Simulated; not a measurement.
# Sn: symmetry broken, then relaxed and further scans

The task, for Sn: break the symmetry and see whether a relaxation comes back.

Program: an electronic-structure code. Level of theory: DFT r2SCAN, scalar-relativistic, plane waves, PAW. These are calculated values, not measurements.

1 further run of the same task is left out (set aside as unsound or not needed).

**1. The system as given**

The structure is cubic, space group Im-3m (No. 229). Conventional cell: a = 3.783 Å, b = 3.783 Å, c = 3.783 Å, α = 90.00°, β = 90.00°, γ = 90.00°. Sn (site symmetry m-3m) is surrounded by 8 Sn at 3.28 Å.

Coordinates:

```cif
data_structure
_symmetry_space_group_name_H-M 'P 1'
_symmetry_Int_Tables_number 1
_cell_length_a 3.2758
_cell_length_b 3.2758
_cell_length_c 3.2758
_cell_angle_alpha 109.471
_cell_angle_beta 109.471
_cell_angle_gamma 109.471
_cell_volume 27.06
loop_
_atom_site_label
_atom_site_type_symbol
_atom_site_fract_x
_atom_site_fract_y
_atom_site_fract_z
_atom_site_occupancy
Sn1 Sn 0.00000 0.00000 0.00000 1
```

It goes back to an entry of the Materials Project, which need not be the stable form.

It is the result of an earlier relaxation at this level (volume 27.06 Å³/atom; gap on the mesh: none (metal)).

**2. The undisturbed cell**

input.yaml

```yaml
crystal:
  lattice:
    - [-1.8912857975, 1.8912857975, 1.8912857975]
    - [1.8912857975, -1.8912857975, 1.8912857975]
    - [1.8912857975, 1.8912857975, -1.8912857975]
  atoms:
    - { symbol: Sn, position: [0.0, 0.0, 0.0] }
basis:
  ecutwfc: 500
kpoints:
  mp_grid: { grid: [12, 12, 12] }
hamiltonian:
  xc: r2scan
scf:
  occupations: { method: gaussian, width: 0.15 }
output:
  forces: true
  stress: true
  eigenvalues: true
```

The run is started by

```
$ dft run input.yaml --threads 1 --pin off --max-ram 2560MiB --backend cpu --events-out ev --progress --plain --runs-dir out
```

Output, shortened:

```text
Warning: RAYON_NUM_THREADS=1 ignored (pool sized by the plan → 1); use --threads N
[...]
Pseudopotentials: kind: paw
Pseudopotential: Sn, paw, valence charge 14, recommended cutoff 500 eV (meta_gga), Sn.paw
Functional definition: r2SCAN
[...]
Crystal: 1 atoms, lattice volume = 27.060 Å³
Basis set: ecut = 500 eV, 675 PW (Γ), exchange–correlation on 96×96×96 points (64 copies of the dense FFT grid, shifted against one another)
Bands: 11, of which v1, the nominal top of the filled ones, is band 7 counted from 1 (6 counted from 0)
Symmetry: 48 space group operations
Space group: Im-3m (ITA 229), of the structure as read, at distance tolerance 3.0e-5 Å
k-points: 72 of 1728
[...]
SCF converged after 6 iterations
Free energy (F): -6038.399522 eV
[...]
E sigma→0 (E₀):  -6038.397050 eV
Entropy (-TS):   -0.004944 eV (-4.944 meV/atom)
Fermi energy:    10.922687 eV
[...]
--- Forces (eV/Å), atoms counted from 1 ---
  atom   1  Sn    -0.00000000     0.00000000     0.00000000
[...]
--- Stress (GPa, compression-positive) ---
       -0.453767       0.000000       0.000000
        0.000000      -0.453767      -0.000000
       -0.000000      -0.000000      -0.453767
  P = ⅓ Tr σ = -0.4538 GPa (-4.538 kbar)
--- Band table (eV; the first three rows and the last of 72) ---
  k-point 0: bands = ["-11.4755", "-11.4755", "-11.4755", "-11.3240", "-11.3240", "-0.8232", "19.3453", "19.3453", "19.3453", "23.7581", "23.7581"]
[...]
```

Run time: 12 s. Hardware: 1 thread of AMD EPYC (Zen 3), shared host; peak memory 0.38 GiB.

Reference values: F = -6038.3995 eV; pressure -0.45 GPa; largest force 0.000 eV/Å; gap on the mesh none (metal).

**3. Breaking the symmetry**

Cell sheared at random, sigma 0.03. Displacements in the unstrained cell, with the mean shift removed:

```tsv
atom	ux (Å)	uy (Å)	uz (Å)
Sn1	0.000	0.000	0.000
```

Strain (xx, yy, zz, yz, xz, xy; engineering shear): (-0.0107, 0.0196, -0.0089, -0.0368, -0.0149, 0.0254).

**4. The disturbed cell, one point**

Changes to input.yaml since step 2:

```diff
@@ -2,5 +2,5 @@
   lattice:
-    - [-1.8912857975, 1.8912857975, 1.8912857975]
-    - [1.8912857975, -1.8912857975, 1.8912857975]
-    - [1.8912857975, 1.8912857975, -1.8912857975]
+    - [-1.8611171279, 1.8695549039, 1.8538096978]
+    - [1.8329040719, -1.9390998174, 1.8951415554]
+    - [1.9091609332, 1.9871436228, -1.9233546114]
   atoms:
```

The run is started by

```
$ dft run input.yaml --threads 1 --pin off --max-ram 2560MiB --backend cpu --events-out ev --progress --plain --runs-dir out
```

Output, shortened:

```text
Warning: RAYON_NUM_THREADS=1 ignored (pool sized by the plan → 1); use --threads N
[...]
[... 3 set-up lines as earlier in the session ...]
[...]
Crystal: 1 atoms, lattice volume = 27.038 Å³
Basis set: ecut = 500 eV, 675 PW (Γ), exchange–correlation on 96×96×100 points (64 copies of the dense FFT grid, shifted against one another)
[...]
Fermi energy:    10.881438 eV
[...]
--- Forces (eV/Å), atoms counted from 1 ---
  atom   1  Sn     0.00000000     0.00000000     0.00000000
[...]
--- Stress (GPa, compression-positive) ---
       -0.215972      -0.249078      -0.185311
       -0.249078      -0.174379       0.530242
       -0.185311       0.530242      -0.194950
  P = ⅓ Tr σ = -0.1951 GPa (-1.951 kbar)
--- Band table (eV; the first three rows and the last of 868) ---
  k-point 0: bands = ["-11.4813", "-11.4711", "-11.4342", "-11.3152", "-11.3010", "-0.8194", "18.7944", "19.4537", "19.7006", "23.5257", "23.6280"]
[...]
```

Wall time 84 s (1 thread of AMD EPYC (Zen 3), shared host); peak memory 0.65 GiB.

[end of part 1 of 4]
